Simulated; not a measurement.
# C₄H₁₃BS: trial inputs and their diagnosis

Aim: try 3 inputs for C₄H₁₃BS as typed, read how each ends, and find what has to change.

Method: the settings change from run to run; program: unnamed code, Gaussian basis.

1 further run of the same task is left out (it didn't finish). Runs told in other sessions of the task aren't counted.

### 1 The geometry

The structure was relaxed beforehand with PBE0-D4 in a triple-zeta def2 set.

SMILES `C[BH-](C)[S+](C)C`, 19 atoms, charge 0, spin multiplicity 1.

Atoms are counted from 1 here; the program's logs count them from 0.

Bond lengths: C1–B2 1.606 Å, C1–H7 1.097 Å, C1–H8 1.095 Å, C1–H9 1.096 Å, B2–C3 1.610 Å, B2–S4 1.996 Å, B2–H10 1.222 Å, C3–H11 1.095 Å, C3–H12 1.097 Å, C3–H13 1.095 Å, S4–C5 1.788 Å, S4–C6 1.791 Å, C5–H14 1.090 Å, C5–H15 1.090 Å, C5–H16 1.090 Å, C6–H17 1.090 Å, C6–H18 1.090 Å, C6–H19 1.090 Å. Angles: B2–C1–H7 113.7°, B2–C1–H8 115.3°, B2–C1–H9 107.8°, H7–C1–H8 107.8°, H7–C1–H9 105.8°, H8–C1–H9 105.7°, C1–B2–C3 115.7°, C1–B2–S4 110.4°, C1–B2–H10 114.0°, C3–B2–S4 104.5°, C3–B2–H10 113.4°, S4–B2–H10 96.6°, B2–C3–H11 108.5°, B2–C3–H12 113.5°, B2–C3–H13 114.2°, H11–C3–H12 105.9°, H11–C3–H13 106.5°, H12–C3–H13 107.7° and more.

Geometry (Å):

```
C     0.0642   -1.7345   -0.0078
B     0.9978   -0.4537   -0.2681
C     2.0709   -0.1266    0.8862
S    -0.1114    1.1998   -0.4029
C    -1.3077    0.8385   -1.6814
C    -1.1733    1.2113    1.0387
H    -0.4254   -1.7316    0.9737
H    -0.7060   -1.9137   -0.7655
H     0.7046   -2.6238   -0.0189
H     1.4670   -0.4014   -1.3952
H     2.8046   -0.9394    0.9191
H     1.6322   -0.0757    1.8906
H     2.6367    0.7965    0.7237
H    -0.7444    0.7004   -2.6038
H    -1.8480   -0.0778   -1.4455
H    -1.9965    1.6757   -1.7924
H    -0.5278    1.3423    1.9066
H    -1.7066    0.2645    1.1211
H    -1.8727    2.0448    0.9780
```

### 2 Input 1

in.yaml reads:

```yaml
crystal:
  periodic: [false, false, false]
  atoms:
    - {symbol: C, position_ang: [0.121242, -3.277696, -0.014679]}
    - {symbol: B, position_ang: [1.885544, -0.857315, -0.506715]}
    - {symbol: C, position_ang: [3.913474, -0.239316, 1.674597]}
    - {symbol: S, position_ang: [-0.210565, 2.267273, -0.761373]}
    - {symbol: C, position_ang: [-2.471263, 1.584553, -3.177453]}
    - {symbol: C, position_ang: [-2.217213, 2.289002, 1.962890]}
    - {symbol: H, position_ang: [-0.803821, -3.272223, 1.840009]}
    - {symbol: H, position_ang: [-1.334172, -3.616407, -1.446535]}
    - {symbol: H, position_ang: [1.331415, -4.958246, -0.035774]}
    - {symbol: H, position_ang: [2.772247, -0.758485, -2.636479]}
    - {symbol: H, position_ang: [5.299939, -1.775294, 1.736816]}
    - {symbol: H, position_ang: [3.084372, -0.143006, 3.572804]}
    - {symbol: H, position_ang: [4.982687, 1.505158, 1.367665]}
    - {symbol: H, position_ang: [-1.406734, 1.323470, -4.920401]}
    - {symbol: H, position_ang: [-3.492122, -0.147069, -2.731604]}
    - {symbol: H, position_ang: [-3.772809, 3.166627, -3.387188]}
    - {symbol: H, position_ang: [-0.997399, 2.536641, 3.603003]}
    - {symbol: H, position_ang: [-3.225087, 0.499765, 2.118666]}
    - {symbol: H, position_ang: [-3.538918, 3.864062, 1.848145]}
basis:
  gaussian: {orbitals: def2-TZVPP}
total_charge: 1
magnetization: {spin_polarized: true, initial_magnetization: 1}
hamiltonian: {xc: {name: wPBEh}}
output: {forces: true}
```

On the command line:

```bash
$ dft run in.yaml --threads 4 --pin off --events-out ev --progress --plain --max-ram 11315MiB
```

Output:

```text
Functional definition: wPBEh
  name "wPBEh"
  cite "Heyd, Scuseria & Ernzerhof, J. Chem. Phys. 118, 8207 (2003) doi:10.1063/1.1564060"
  cite "Krukau, Vydrov, Izmaylov & Scuseria, J. Chem. Phys. 125, 224106 (2006) doi:10.1063/1.2404663"
  cite "Heyd & Scuseria, J. Chem. Phys. 120, 7274 (2004) doi:10.1063/1.1668634"
  cite "Ernzerhof & Perdew, J. Chem. Phys. 109, 3313 (1998) doi:10.1063/1.476928"
  cite "Perdew, Burke & Ernzerhof, Phys. Rev. Lett. 77, 3865 (1996) doi:10.1103/PhysRevLett.77.3865"
  parent pbe
  parameter a = 0.25
  parameter omega = 0.11/bohr
  exchange = wpbe_x - a*pbe_x_sr(omega) + a*exact_x_sr(omega)
  correlation = pbe_c
1971 factors; their error is unknown
215 factors; integrals over basis functions are off by at most 2.0e-6 eV
mean field evaluation 1: about -15763.2885 eV, gradient 5.6e1 eV
mean field evaluation 2: about -15484.8587 eV, gradient 1.4e2 eV
mean field evaluation 4: about -15633.4051 eV, gradient 1.0e2 eV
mean field evaluation 8: about -15793.0022 eV, gradient 3.5e0 eV
mean field evaluation 16: about -15794.0108 eV, gradient 1.9e-4 eV
mean field evaluation 32: about -15784.6921 eV, gradient 2.7e1 eV
mean field evaluation 64: about -15793.4617 eV, gradient 4.0e0 eV
Error: SIGTERM received: run cancelled behind 75 evaluations of the mean field
```

Wall time 91 s (4 threads of Arm Neoverse V2, shared host).

**Diagnosis.** The run hit its time limit. The coordinates are in bohr but typed as ångström. The shortest distance is 2.06 Å (C6–H17), against 1.09 Å in the relaxed molecule. It also asks for charge 1 and multiplicity 2, another species or state than the molecule above. Cure: take the coordinates from the file in ångström, and set charge and spin to those of the species named.

### 3 Input 2

in.yaml reads:

```yaml
crystal:
  periodic: [false, false, false]
  atoms:
    - {symbol: C, position_ang: [0.141149, -3.815858, -0.017089]}
    - {symbol: B, position_ang: [2.195130, -0.998077, -0.589912]}
    - {symbol: C, position_ang: [4.556025, -0.278609, 1.949548]}
    - {symbol: S, position_ang: [-0.245137, 2.639536, -0.886383]}
    - {symbol: C, position_ang: [-2.877019, 1.844720, -3.699157]}
    - {symbol: C, position_ang: [-2.581256, 2.664832, 2.285176]}
    - {symbol: H, position_ang: [-0.935800, -3.809487, 2.142119]}
    - {symbol: H, position_ang: [-1.553229, -4.210183, -1.684041]}
    - {symbol: H, position_ang: [1.550019, -5.772337, -0.041648]}
    - {symbol: H, position_ang: [3.227420, -0.883020, -3.069360]}
    - {symbol: H, position_ang: [6.170133, -2.066779, 2.021983]}
    - {symbol: H, position_ang: [3.590793, -0.166486, 4.159421]}
    - {symbol: H, position_ang: [5.800791, 1.752289, 1.592221]}
    - {symbol: H, position_ang: [-1.637705, 1.540770, -5.728278]}
    - {symbol: H, position_ang: [-4.065491, -0.171217, -3.180104]}
    - {symbol: H, position_ang: [-4.392264, 3.686554, -3.943328]}
    - {symbol: H, position_ang: [-1.161162, 2.953131, 4.194578]}
    - {symbol: H, position_ang: [-3.754612, 0.581821, 2.466528]}
    - {symbol: H, position_ang: [-4.119971, 4.498500, 2.151590]}
basis:
  gaussian: {orbitals: pcseg-2}
hamiltonian: {xc: {name: CAM-B3LYP}}
```

Same command.

Output (excerpt; [...] marks lines left out):

```text
Functional definition: CAM-B3LYP
  name "CAM-B3LYP"
  cite "Yanai, Tew & Handy, Chem. Phys. Lett. 393, 51 (2004) doi:10.1016/j.cplett.2004.06.011"
  cite "Iikura, Tsuneda, Yanai & Hirao, J. Chem. Phys. 115, 3540 (2001) doi:10.1063/1.1383587"
  cite "Becke, Phys. Rev. A 38, 3098 (1988) doi:10.1103/PhysRevA.38.3098"
  cite "Lee, Yang & Parr, Phys. Rev. B 37, 785 (1988) doi:10.1103/PhysRevB.37.785"
  cite "Vosko, Wilk & Nusair, Can. J. Phys. 58, 1200 (1980) doi:10.1139/p80-159"
[...]
  # Exact exchange under (alpha + beta erf(omega r))/r, Becke's under what is left of 1/r.
[...]
1749 factors; their error is unknown
518 factors; integrals over basis functions are off by at most 6.0e-5 eV
[...]
mean field -15789.08163565 eV, -580.2380478864 hartree, gradient 3.1e-6 eV, S^2 0.000000; 14 other end points of the search recorded, 0 dependent functions left out
reference -15789.08198244 eV, -580.2380606307 hartree; 29, 29 occupied and 337, 337 virtual orbitals, 1749 factors
Total energy: -15789.08198244 eV, -580.2380606307 hartree
```

It took 53 s on 4 threads of Arm Neoverse V2, shared host; peak memory 1.4 GiB.

**Diagnosis.** The run converged, but a converged run isn't a right one. The geometry is stretched to more than twice its size. The shortest distance is 2.40 Å (C6–H17), against 1.09 Å in the relaxed molecule. Its energy is no property of the relaxed molecule. Cure: use the relaxed coordinates.

### 4 Input 3

in.yaml reads:

```yaml
crystal:
  periodic: [false, false, false]
  atoms:
    - {symbol: C, position_ang: [0.064159, -1.734481, -0.007768]}
    - {symbol: B, position_ang: [0.997787, -0.453671, -0.268142]}
    - {symbol: C, position_ang: [2.070920, -0.126640, 0.886158]}
    - {symbol: S, position_ang: [-0.111426, 1.199789, -0.402901]}
    - {symbol: C, position_ang: [-1.307736, 0.838509, -1.681435]}
    - {symbol: C, position_ang: [-1.173298, 1.211287, 1.038716]}
    - {symbol: H, position_ang: [-0.425364, -1.731585, 0.973691]}
    - {symbol: H, position_ang: [-0.706013, -1.913719, -0.765473]}
    - {symbol: H, position_ang: [0.704554, -2.623790, -0.018931]}
    - {symbol: H, position_ang: [1.467009, -0.401373, -1.395164]}
    - {symbol: H, position_ang: [2.804606, -0.939445, 0.919083]}
    - {symbol: H, position_ang: [1.632179, -0.075675, 1.890646]}
    - {symbol: H, position_ang: [2.636723, 0.796495, 0.723737]}
    - {symbol: H, position_ang: [-0.744412, 0.700350, -2.603763]}
    - {symbol: H, position_ang: [-1.847951, -0.077826, -1.445502]}
    - {symbol: H, position_ang: [-1.996484, 1.675706, -1.792422]}
    - {symbol: H, position_ang: [-0.527801, 1.342332, 1.906626]}
    - {symbol: H, position_ang: [-1.706642, 0.264464, 1.121149]}
    - {symbol: H, position_ang: [-1.872714, 2.044773, 0.977996]}
basis:
  gaussian: {orbitals: "6-31++G**"}
hamiltonian: {xc: {name: HF}}
correlation: {method: mp2, frozen_orbitals: {C: 0}}
accuracy: high
output: {forces: true}
```

The command is unchanged.

Output:

```text
Functional definition: HF
  name "HF"
  cite "Fock, Z. Phys. 61, 126 (1930) doi:10.1007/BF01340294"
  parent pbe
  exchange = exact_x
  correlation = 0
Error: "frozen_orbitals" has no count for B
```

Wall time 0.05 s (4 threads of Arm Neoverse V2, shared host).

What is wrong: The program refused the input. Frozen orbitals are typed for one element alone, and the program wants a count for each. Fix: leave frozen_orbitals out, or give every element a count that its core really has.

### 5 How the tries ended

```
input              level      ended                                                                                    cause    time
    1   wPBEh/def2-TZVPP    timeout                                        the coordinates are in bohr but typed as ångström    91 s
    2  CAM-B3LYP/pcseg-2  converged                                    the geometry is stretched to more than twice its size    53 s
    3      MP2/6-31++G**    refused  frozen orbitals are typed for one element alone, and the program wants a count for each  0.05 s
```

1 timeout, 1 converged, 1 refused. A refusal costs next to no computing time. The dangerous case is the input that converges on a wrong geometry, charge, spin, basis or grid: often only a look at the input shows it.
